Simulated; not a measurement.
# F2GeH2Se2: single points with varied inputs

How do the results and run time of F2GeH2Se2 respond when the settings are drawn wide?

Program: an electronic-structure code, Gaussian basis. Level of theory: the settings change from run to run. These are calculated values, not measurements.

## 1. The relaxed structure

An earlier PBE0-D4 in a triple-zeta def2 set relaxation fixed the geometry.

SMILES `[F][Ge]([F])([SeH])[SeH]`, 7 atoms, charge 0, spin multiplicity 1.

Atoms are counted from 1 here; the program's logs count them from 0.

Bond lengths: F1–Ge2 1.724 Å, Ge2–F3 1.726 Å, Ge2–Se4 2.322 Å, Ge2–Se5 2.319 Å, Se4–H6 1.470 Å, Se5–H7 1.470 Å. Angles: F1–Ge2–F3 102.9°, F1–Ge2–Se4 112.7°, F1–Ge2–Se5 104.8°, F3–Ge2–Se4 107.1°, F3–Ge2–Se5 113.2°, Se4–Ge2–Se5 115.5°, Ge2–Se4–H6 90.2°, Ge2–Se5–H7 90.5°.

## 2. BHLYP/cc-pVDZ

Options: a point charge of 0.50 e beside it, D3(BJ) dispersion.

Input file in.yaml:

```yaml
crystal:
  periodic: [false, false, false]
  atoms:
    - {symbol: F, position_ang: [0.955520, -1.394048, 1.351504]}
    - {symbol: Ge, position_ang: [0.224896, -0.391627, 0.154418]}
    - {symbol: F, position_ang: [-0.814772, -1.485921, -0.682281]}
    - {symbol: Se, position_ang: [-1.120705, 1.264301, 1.070734]}
    - {symbol: Se, position_ang: [1.991904, 0.362760, -1.143791]}
    - {symbol: H, position_ang: [-2.258647, 0.333393, 1.095403]}
    - {symbol: H, position_ang: [1.083004, 1.243242, -1.891588]}
basis:
  gaussian: {orbitals: cc-pVDZ, point_charges: [{charge: 0.50, position_ang: [5.277, -0.559, -0.134]}]}
hamiltonian: {xc: {name: BHLYP}, dispersion: d3bj}
output: {forces: true}
```

The run is started by

```bash
> dft run in.yaml --threads 4 --pin off --events-out ev --progress --plain --max-ram 11315MiB
```

Output:

```text
Functional definition: BHLYP
  name "BHLYP"
  cite "Becke, J. Chem. Phys. 98, 1372 (1993) doi:10.1063/1.464304"
  cite "Becke, Phys. Rev. A 38, 3098 (1988) doi:10.1103/PhysRevA.38.3098"
  cite "Lee, Yang & Parr, Phys. Rev. B 37, 785 (1988) doi:10.1103/PhysRevB.37.785"
  parameter a = 0.5
  exchange = (1 - a)*b88_x + a*exact_x
  correlation = lyp_c
1326 factors; integrals over basis functions are off by at most 1.1e-3 eV
mean field evaluation 1: about -192678.5726 eV, gradient 4.2e1 eV
mean field evaluation 2: about -192677.2509 eV, gradient 5.4e1 eV
mean field evaluation 4: about -192681.7099 eV, gradient 2.1e0 eV
mean field evaluation 8: about -192681.8341 eV, gradient 7.0e-2 eV
mean field evaluation 16: about -192681.8341 eV, gradient 9.7e-5 eV
mean field -192681.83411189 eV, -7080.9267991738 hartree, gradient 3.1e-5 eV, S^2 0.000000; 0 other end points of the search recorded, 0 dependent functions left out
the calculation of the forces begins
reference -192681.83427584 eV, -7080.9268051989 hartree; 60, 60 occupied and 59, 59 virtual orbitals, 1326 factors
Total energy: -192682.18151104 eV, -7080.9395658574 hartree
Atom 0 at     0.955520    -1.394048     1.351504 Å, force     0.264284    -0.177960     0.166623 eV/Å
Atom 1 at     0.224896    -0.391627     0.154418 Å, force    -0.383039     0.298602     0.146944 eV/Å
Atom 2 at    -0.814772    -1.485921    -0.682281 Å, force    -0.030122    -0.104732    -0.132068 eV/Å
Atom 3 at    -1.120705     1.264301     1.070734 Å, force     0.035725    -0.122685    -0.076131 eV/Å
Atom 4 at     1.991904     0.362760    -1.143791 Å, force    -0.126279     0.074904    -0.112729 eV/Å
Atom 5 at    -2.258647     0.333393     1.095403 Å, force     0.063743     0.060832    -0.007885 eV/Å
Atom 6 at     1.083004     1.243242    -1.891588 Å, force     0.199012    -0.030640     0.014574 eV/Å
Dipole moment:    -0.365965     0.549441    -0.123799 e Å
```

It took 3 s on 4 threads of Arm Neoverse V2, shared host.

Largest force 0.507 eV/Å, dipole 3.23 D.

## 3. wPBEh/def2-mTZVPP

in.yaml, as its differences from that of step 2:

```diff
@@ -11,4 +11,3 @@
 basis:
-  gaussian: {orbitals: cc-pVDZ, point_charges: [{charge: 0.50, position_ang: [5.277, -0.559, -0.134]}]}
-hamiltonian: {xc: {name: BHLYP}, dispersion: d3bj}
-output: {forces: true}
+  gaussian: {orbitals: def2-mTZVPP}
+hamiltonian: {xc: {name: wPBEh}}
```

Launched as before.

Output, cut to the lines that bear on the results:

```text
Functional definition: wPBEh
  name "wPBEh"
  cite "Heyd, Scuseria & Ernzerhof, J. Chem. Phys. 118, 8207 (2003) doi:10.1063/1.1564060"
  cite "Krukau, Vydrov, Izmaylov & Scuseria, J. Chem. Phys. 125, 224106 (2006) doi:10.1063/1.2404663"
  cite "Heyd & Scuseria, J. Chem. Phys. 120, 7274 (2004) doi:10.1063/1.1668634"
  cite "Ernzerhof & Perdew, J. Chem. Phys. 109, 3313 (1998) doi:10.1063/1.476928"
  cite "Perdew, Burke & Ernzerhof, Phys. Rev. Lett. 77, 3865 (1996) doi:10.1103/PhysRevLett.77.3865"
  parent pbe
[...]
1510 factors; integrals over basis functions are off by at most 6.1e-4 eV
83 factors; integrals over basis functions are off by at most 4.1e-7 eV
[...]
mean field -192661.60761159 eV, -7080.1834889979 hartree, gradient 4.6e-5 eV, S^2 0.000000; 0 other end points of the search recorded, 0 dependent functions left out
reference -192661.60764565 eV, -7080.1834902498 hartree; 60, 60 occupied and 106, 106 virtual orbitals, 1510 factors
Total energy: -192661.60764565 eV, -7080.1834902498 hartree
```

It took 3 s on 4 threads of Arm Neoverse V2, shared host; peak memory 0.58 GiB.

## 4. SVWN5/def2-mTZVP

Options: a point charge of 1.00 e beside it, relativity set to scalar, the search for lower states set to light.

in.yaml, as its differences from that of step 3:

```diff
@@ -11,3 +11,5 @@
 basis:
-  gaussian: {orbitals: def2-mTZVPP}
-hamiltonian: {xc: {name: wPBEh}}
+  gaussian: {orbitals: def2-mTZVP, point_charges: [{charge: 1.00, position_ang: [5.482, 0.593, -0.666]}]}
+hamiltonian: {xc: {name: SVWN5}, pseudopotentials: {relativity: scalar}}
+scf: {lower_state_search: light}
+output: {forces: true}
```

The command is unchanged.

Output, cut to the lines that bear on the results:

```text
Functional definition: SVWN5
  name "SVWN5"
  cite "Dirac, Proc. Camb. Phil. Soc. 26, 376 (1930) doi:10.1017/S0305004100016108"
  cite "Slater, Phys. Rev. 81, 385 (1951) doi:10.1103/PhysRev.81.385"
  cite "Vosko, Wilk & Nusair, Can. J. Phys. 58, 1200 (1980) doi:10.1139/p80-159"
[...]
1457 factors; their error is unknown
[...]
mean field -194050.56141951 eV, -7131.2265999721 hartree, gradient 2.7e-5 eV, S^2 0.000000; 0 other end points of the search recorded, 0 dependent functions left out
[...]
reference -194050.56145174 eV, -7131.2266011566 hartree; 60, 60 occupied and 92, 92 virtual orbitals, 1457 factors
Total energy: -194050.56145174 eV, -7131.2266011566 hartree
Relativity: scalar
Atom 0 at     0.955520    -1.394048     1.351504 Å, force     0.229386     0.016961    -0.117881 eV/Å
Atom 1 at     0.224896    -0.391627     0.154418 Å, force    -0.834421     0.117458     0.473578 eV/Å
Atom 2 at    -0.814772    -1.485921    -0.682281 Å, force     0.247697     0.098570    -0.033823 eV/Å
Atom 3 at    -1.120705     1.264301     1.070734 Å, force     0.557521     0.059027    -0.179717 eV/Å
Atom 4 at     1.991904     0.362760    -1.143791 Å, force     0.268035    -0.234115     0.080105 eV/Å
Atom 5 at    -2.258647     0.333393     1.095403 Å, force    -0.213991    -0.266377    -0.048078 eV/Å
Atom 6 at     1.083004     1.243242    -1.891588 Å, force    -0.029238     0.221505    -0.167579 eV/Å
Dipole moment:    -0.731506     0.505277     0.011069 e Å
```

It took 1.3 s on 4 threads of Arm Neoverse V2, shared host.

Largest force 0.967 eV/Å, dipole 4.27 D.

## 5. B97M-V/aug-cc-pVTZ

This run has multiplicity 3, high accuracy.

in.yaml, as its differences from that of step 4:

```diff
@@ -11,5 +11,6 @@
 basis:
-  gaussian: {orbitals: def2-mTZVP, point_charges: [{charge: 1.00, position_ang: [5.482, 0.593, -0.666]}]}
-hamiltonian: {xc: {name: SVWN5}, pseudopotentials: {relativity: scalar}}
-scf: {lower_state_search: light}
+  gaussian: {orbitals: aug-cc-pVTZ}
+magnetization: {spin_polarized: true, initial_magnetization: 2}
+hamiltonian: {xc: {name: B97M-V}}
+accuracy: high
 output: {forces: true}
```

Same command.

Output, cut to the lines that bear on the results:

```text
Functional definition: B97M-V
  name "B97M-V"
  cite "Mardirossian & Head-Gordon, J. Chem. Phys. 142, 074111 (2015) doi:10.1063/1.4907719"
  cite "Becke, J. Chem. Phys. 107, 8554 (1997) doi:10.1063/1.475007"
  cite "Vydrov & Van Voorhis, J. Chem. Phys. 133, 244103 (2010) doi:10.1063/1.3521275"
  # Of w^i u^j: cxij and so on, Table III.
[...]
  gx(w, u) = cx00 + cx01*u + cx02*u^2 + (cx10 + cx11*u)*w
  gss(w, u) = css00 + css02*u^2 + css10*w + (css32*w^3 + css42*w^4)*u^2
  gos(w, u) = cos00 + cos01*u + cos03*u^3 + cos10*w + cos32*w^3*u^2
[...]
      + integral(e_c_pw_mod_opposite_spin*gos(b97_w_opposite, b97_u_opposite)) + vv10(b, c)
4728 factors; integrals over basis functions are off by at most 4.4e-9 eV
[...]
mean field -192652.60576426 eV, -7079.8526772102 hartree, gradient 2.3e-8 eV, S^2 2.008041; 6 other end points of the search recorded, 0 dependent functions left out
[...]
reference -192652.60577390 eV, -7079.8526775645 hartree; 61, 59 occupied and 254, 256 virtual orbitals, 4728 factors
Total energy: -192652.60577390 eV, -7079.8526775645 hartree
Atom 0 at     0.955520    -1.394048     1.351504 Å, force     0.412389    -0.516580     0.581302 eV/Å
Atom 1 at     0.224896    -0.391627     0.154418 Å, force    -0.293842    -1.937030    -0.004102 eV/Å
Atom 2 at    -0.814772    -1.485921    -0.682281 Å, force    -0.757919    -0.947911    -0.446842 eV/Å
Atom 3 at    -1.120705     1.264301     1.070734 Å, force    -2.280055     2.513741     1.907541 eV/Å
Atom 4 at     1.991904     0.362760    -1.143791 Å, force     2.960870     0.997668    -1.866564 eV/Å
Atom 5 at    -2.258647     0.333393     1.095403 Å, force     0.113528     0.057217    -0.221866 eV/Å
Atom 6 at     1.083004     1.243242    -1.891588 Å, force    -0.154970    -0.167104     0.050532 eV/Å
Dipole moment:    -0.052398     0.504968    -0.130044 e Å
```

Run time: 6 min. Hardware: 4 threads of Arm Neoverse V2, shared host; peak memory 4.3 GiB.

Largest force 3.893 eV/Å, dipole 2.52 D, ⟨S²⟩ 2.008.

## 6. HSE06/def2-TZVPD

Options: charge +1, multiplicity 2, D4 dispersion, the search for lower states set to light.

in.yaml, as its differences from that of step 5:

```diff
@@ -11,6 +11,6 @@
 basis:
-  gaussian: {orbitals: aug-cc-pVTZ}
-magnetization: {spin_polarized: true, initial_magnetization: 2}
-hamiltonian: {xc: {name: B97M-V}}
-accuracy: high
-output: {forces: true}
+  gaussian: {orbitals: def2-TZVPD}
+total_charge: 1
+magnetization: {spin_polarized: true, initial_magnetization: 1}
+hamiltonian: {xc: {name: HSE06}, dispersion: d4}
+scf: {lower_state_search: light}
```

The command is unchanged.

Output, cut to the lines that bear on the results:

```text
Functional definition: HSE06
  name "HSE06"
  cite "Heyd, Scuseria & Ernzerhof, J. Chem. Phys. 118, 8207 (2003) doi:10.1063/1.1564060"
  cite "Krukau, Vydrov, Izmaylov & Scuseria, J. Chem. Phys. 125, 224106 (2006) doi:10.1063/1.2404663"
  cite "Heyd & Scuseria, J. Chem. Phys. 120, 7274 (2004) doi:10.1063/1.1668634"
  cite "Ernzerhof & Perdew, J. Chem. Phys. 109, 3313 (1998) doi:10.1063/1.476928"
  cite "Perdew, Burke & Ernzerhof, Phys. Rev. Lett. 77, 3865 (1996) doi:10.1103/PhysRevLett.77.3865"
  parent pbe
[...]
  # The whole range is PBE's own exchange, as in plane waves. The composition of these papers is wPBEh.
[...]
1828 factors; their error is unknown
114 factors; integrals over basis functions are off by at most 2.8e-5 eV
[...]
mean field -192652.70831029 eV, -7079.8564457073 hartree, gradient 1.3e-5 eV, S^2 0.756720; 6 other end points of the search recorded, 0 dependent functions left out
reference -192652.70836837 eV, -7079.8564478416 hartree; 60, 59 occupied and 206, 207 virtual orbitals, 1828 factors
Total energy: -192652.88270149 eV, -7079.8628544659 hartree
```

Run time: 47 s. Hardware: 4 threads of Arm Neoverse V2, shared host; peak memory 1.8 GiB.

⟨S²⟩ 0.757.

## 7. B97/aug-cc-pVTZ

in.yaml, as its differences from that of step 6:

```diff
@@ -11,6 +11,4 @@
 basis:
-  gaussian: {orbitals: def2-TZVPD}
-total_charge: 1
-magnetization: {spin_polarized: true, initial_magnetization: 1}
-hamiltonian: {xc: {name: HSE06}, dispersion: d4}
-scf: {lower_state_search: light}
+  gaussian: {orbitals: aug-cc-pVTZ}
+hamiltonian: {xc: {name: B97}}
+output: {forces: true}
```

The command is unchanged.

Output, cut to the lines that bear on the results:

```text
Functional definition: B97
  name "B97"
  cite "Becke, J. Chem. Phys. 107, 8554 (1997) doi:10.1063/1.475007"
[...]
      + integral(e_c_pw_opposite_spin*poly(b97_u_opposite, cos0, cos1, cos2))
1980 factors; their error is unknown
[...]
mean field -192682.46835872 eV, -7080.9501073151 hartree, gradient 2.5e-5 eV, S^2 0.000000; 0 other end points of the search recorded, 0 dependent functions left out
[...]
reference -192682.46839863 eV, -7080.9501087818 hartree; 60, 60 occupied and 255, 255 virtual orbitals, 1980 factors
Total energy: -192682.46839863 eV, -7080.9501087818 hartree
Atom 0 at     0.955520    -1.394048     1.351504 Å, force     0.147996    -0.201964     0.246348 eV/Å
Atom 1 at     0.224896    -0.391627     0.154418 Å, force     0.002164     0.104927    -0.020982 eV/Å
Atom 2 at    -0.814772    -1.485921    -0.682281 Å, force    -0.201111    -0.224078    -0.175950 eV/Å
Atom 3 at    -1.120705     1.264301     1.070734 Å, force    -0.140097     0.253078     0.128909 eV/Å
Atom 4 at     1.991904     0.362760    -1.143791 Å, force     0.277548     0.058165    -0.149848 eV/Å
Atom 5 at    -2.258647     0.333393     1.095403 Å, force    -0.058214    -0.031285     0.012089 eV/Å
Atom 6 at     1.083004     1.243242    -1.891588 Å, force    -0.028287     0.041157    -0.040566 eV/Å
Dipole moment:    -0.082220     0.477326    -0.142305 e Å
```

It took 21 s on 4 threads of Arm Neoverse V2, shared host; peak memory 1.8 GiB.

Largest force 0.351 eV/Å, dipole 2.42 D.

## 8. r2SCAN/x2c-TZVPPall

Options: density fitting with cc-pVTZ-jkfit, high accuracy.

in.yaml, as its differences from that of step 7:

```diff
@@ -11,4 +11,4 @@
 basis:
-  gaussian: {orbitals: aug-cc-pVTZ}
-hamiltonian: {xc: {name: B97}}
-output: {forces: true}
+  gaussian: {orbitals: x2c-TZVPPall, fitting: {mean_field: cc-pVTZ-jkfit}}
+hamiltonian: {xc: {name: r2SCAN}}
+accuracy: high
```

Launched as before.

Output, cut to the lines that bear on the results:

```text
Functional definition: r2SCAN
  name "r2SCAN"
  cite "Furness, Kaplan, Ning, Perdew & Sun, J. Phys. Chem. Lett. 11, 8208 (2020) doi:10.1021/acs.jpclett.0c02405"
  cite "Furness, Kaplan, Ning, Perdew & Sun, J. Phys. Chem. Lett. 11, 9248 (2020) doi:10.1021/acs.jpclett.0c03077"
  parent r2scan
[...]
839 factors; integrals over basis functions are off by at most 8.4e-1 eV
[...]
mean field -194826.79216346 eV, -7159.7525536643 hartree, gradient 4.5e-8 eV, S^2 0.000000; 0 other end points of the search recorded, 0 dependent functions left out
reference -194826.79216418 eV, -7159.7525536909 hartree; 60, 60 occupied and 174, 174 virtual orbitals, 839 factors
Total energy: -194826.79216418 eV, -7159.7525536909 hartree
Relativity: scalar
```

Wall time 13 s (4 threads of Arm Neoverse V2, shared host).

## 9. r2SCAN/x2c-TZVPPall

Set apart from the defaults: finite nuclei, D3(BJ) with three-body dispersion.

in.yaml, as its differences from that of step 8:

```diff
@@ -11,4 +11,3 @@
 basis:
-  gaussian: {orbitals: x2c-TZVPPall, fitting: {mean_field: cc-pVTZ-jkfit}}
-hamiltonian: {xc: {name: r2SCAN}}
-accuracy: high
+  gaussian: {orbitals: x2c-TZVPPall, nuclear_model: gaussian}
+hamiltonian: {xc: {name: r2SCAN}, dispersion: d3bjatm}
```

Same command.

Output:

```text
Functional definition: r2SCAN
  name "r2SCAN"
  cite "Furness, Kaplan, Ning, Perdew & Sun, J. Phys. Chem. Lett. 11, 8208 (2020) doi:10.1021/acs.jpclett.0c02405"
  cite "Furness, Kaplan, Ning, Perdew & Sun, J. Phys. Chem. Lett. 11, 9248 (2020) doi:10.1021/acs.jpclett.0c03077"
  parent r2scan
  parameter k0 = 0.174
  parameter k1 = 0.065
  parameter a1 = 4.9479
  exchange = r2scan_x(k0 = k0, k1 = k1, a1 = a1)
  correlation = r2scan_c
1568 factors; their error is unknown
mean field evaluation 1: about -194821.6182 eV, gradient 5.5e1 eV
mean field evaluation 2: about -194804.5703 eV, gradient 1.2e2 eV
mean field evaluation 4: about -194825.5665 eV, gradient 6.0e0 eV
mean field evaluation 8: about -194825.6197 eV, gradient 2.1e-1 eV
mean field evaluation 16: about -194825.5848 eV, gradient 6.7e-4 eV
mean field -194825.58476599 eV, -7159.7081826256 hartree, gradient 5.8e-5 eV, S^2 0.000000; 0 other end points of the search recorded, 0 dependent functions left out
reference -194825.58477571 eV, -7159.7081829830 hartree; 60, 60 occupied and 174, 174 virtual orbitals, 1568 factors
Total energy: -194825.63950047 eV, -7159.7101940806 hartree
Relativity: scalar
```

Wall time 5 s (4 threads of Arm Neoverse V2, shared host).

## 10. revPBE/ANO-RCC-VTZP

Set apart from the defaults: charge +1, multiplicity 2, restricted open-shell orbitals, density fitting with def2-universal-jkfit, D4 dispersion.

in.yaml, as its differences from that of step 9:

```diff
@@ -11,3 +11,6 @@
 basis:
-  gaussian: {orbitals: x2c-TZVPPall, nuclear_model: gaussian}
-hamiltonian: {xc: {name: r2SCAN}, dispersion: d3bjatm}
+  gaussian: {orbitals: ANO-RCC-VTZP, fitting: {mean_field: def2-universal-jkfit}}
+total_charge: 1
+magnetization: {spin_polarized: false, initial_magnetization: 1}
+hamiltonian: {xc: {name: revPBE}, dispersion: d4}
+output: {forces: true}
```

Launched as before.

Output, cut to the lines that bear on the results:

```text
Functional definition: revPBE
  name "revPBE"
  cite "Zhang & Yang, Phys. Rev. Lett. 80, 890 (1998) doi:10.1103/PhysRevLett.80.890"
  cite "Perdew, Burke & Ernzerhof, Phys. Rev. Lett. 77, 3865 (1996) doi:10.1103/PhysRevLett.77.3865"
[...]
988 factors; integrals over basis functions are off by at most 5.7e-1 eV
[...]
mean field -194808.31466698 eV, -7159.0735181933 hartree, gradient 2.5e-5 eV, S^2 0.750000; 6 other end points of the search recorded, 0 dependent functions left out
[...]
reference -194808.31474408 eV, -7159.0735210265 hartree; 60, 59 occupied and 157, 158 virtual orbitals, 988 factors
Total energy: -194808.81646711 eV, -7159.0919590080 hartree
Relativity: scalar
Atom 0 at     0.955520    -1.394048     1.351504 Å, force     0.221212     0.067104     0.294926 eV/Å
Atom 1 at     0.224896    -0.391627     0.154418 Å, force    -0.150683    -1.254340     0.188850 eV/Å
Atom 2 at    -0.814772    -1.485921    -0.682281 Å, force    -0.229817     0.031128    -0.308975 eV/Å
Atom 3 at    -1.120705     1.264301     1.070734 Å, force    -0.225044     1.047648     0.628577 eV/Å
Atom 4 at     1.991904     0.362760    -1.143791 Å, force     0.946545     0.216697    -0.327638 eV/Å
Atom 5 at    -2.258647     0.333393     1.095403 Å, force    -0.319767    -0.253157    -0.153667 eV/Å
Atom 6 at     1.083004     1.243242    -1.891588 Å, force    -0.242447     0.144919    -0.322073 eV/Å
Dipole moment:    -0.079078     0.839181    -0.211215 e Å
```

Wall time 25 s (4 threads of Arm Neoverse V2, shared host); peak memory 0.72 GiB.

Largest force 1.277 eV/Å.

## 11. The runs in one table

```csv
level,charge,multiplicity,geometry,functions,energy (eV),time
BHLYP/cc-pVDZ,0,1,"relaxed, point charge",119,-192682.182,3 s
wPBEh/def2-mTZVPP,0,1,relaxed,166,-192661.608,3 s
SVWN5/def2-mTZVP,0,1,"relaxed, point charge",152,-194050.561,1.3 s
B97M-V/aug-cc-pVTZ,0,3,relaxed,315,-192652.606,6 min
HSE06/def2-TZVPD,1,2,relaxed,266,-192652.883,47 s
B97/aug-cc-pVTZ,0,1,relaxed,315,-192682.468,21 s
r2SCAN/x2c-TZVPPall,0,1,relaxed,234,-194826.792,13 s
r2SCAN/x2c-TZVPPall,0,1,relaxed,234,-194825.640,5 s
revPBE/ANO-RCC-VTZP,1,2,relaxed,217,-194808.816,25 s
```

## 12. Summary of results

| quantity | value |
| --- | --- |
| runs | 9 |
| quickest | SVWN5/def2-mTZVP, 1.3 s |
| slowest | B97M-V/aug-cc-pVTZ, 6 min |
| spread of total energies, same state and geometry | 2165.2 eV |

In words: B97M-V/aug-cc-pVTZ took 276 times as long as SVWN5/def2-mTZVP. The jobs differ in tasks and options as well as level. Total energies at one charge and spin differ by 2165 eV between levels, so only differences within one level mean anything. Some of these runs are scalar-relativistic and others not, which shifts the totals of all-electron atoms past neon by several eV an atom and more; core potentials, where a basis has them, take the core out of the total altogether. At the PBE0-D4/def2-TZVP geometry and in the same state, the sound runs without point charges leave forces up to 0.35 eV/Å (B97/aug-cc-pVTZ).
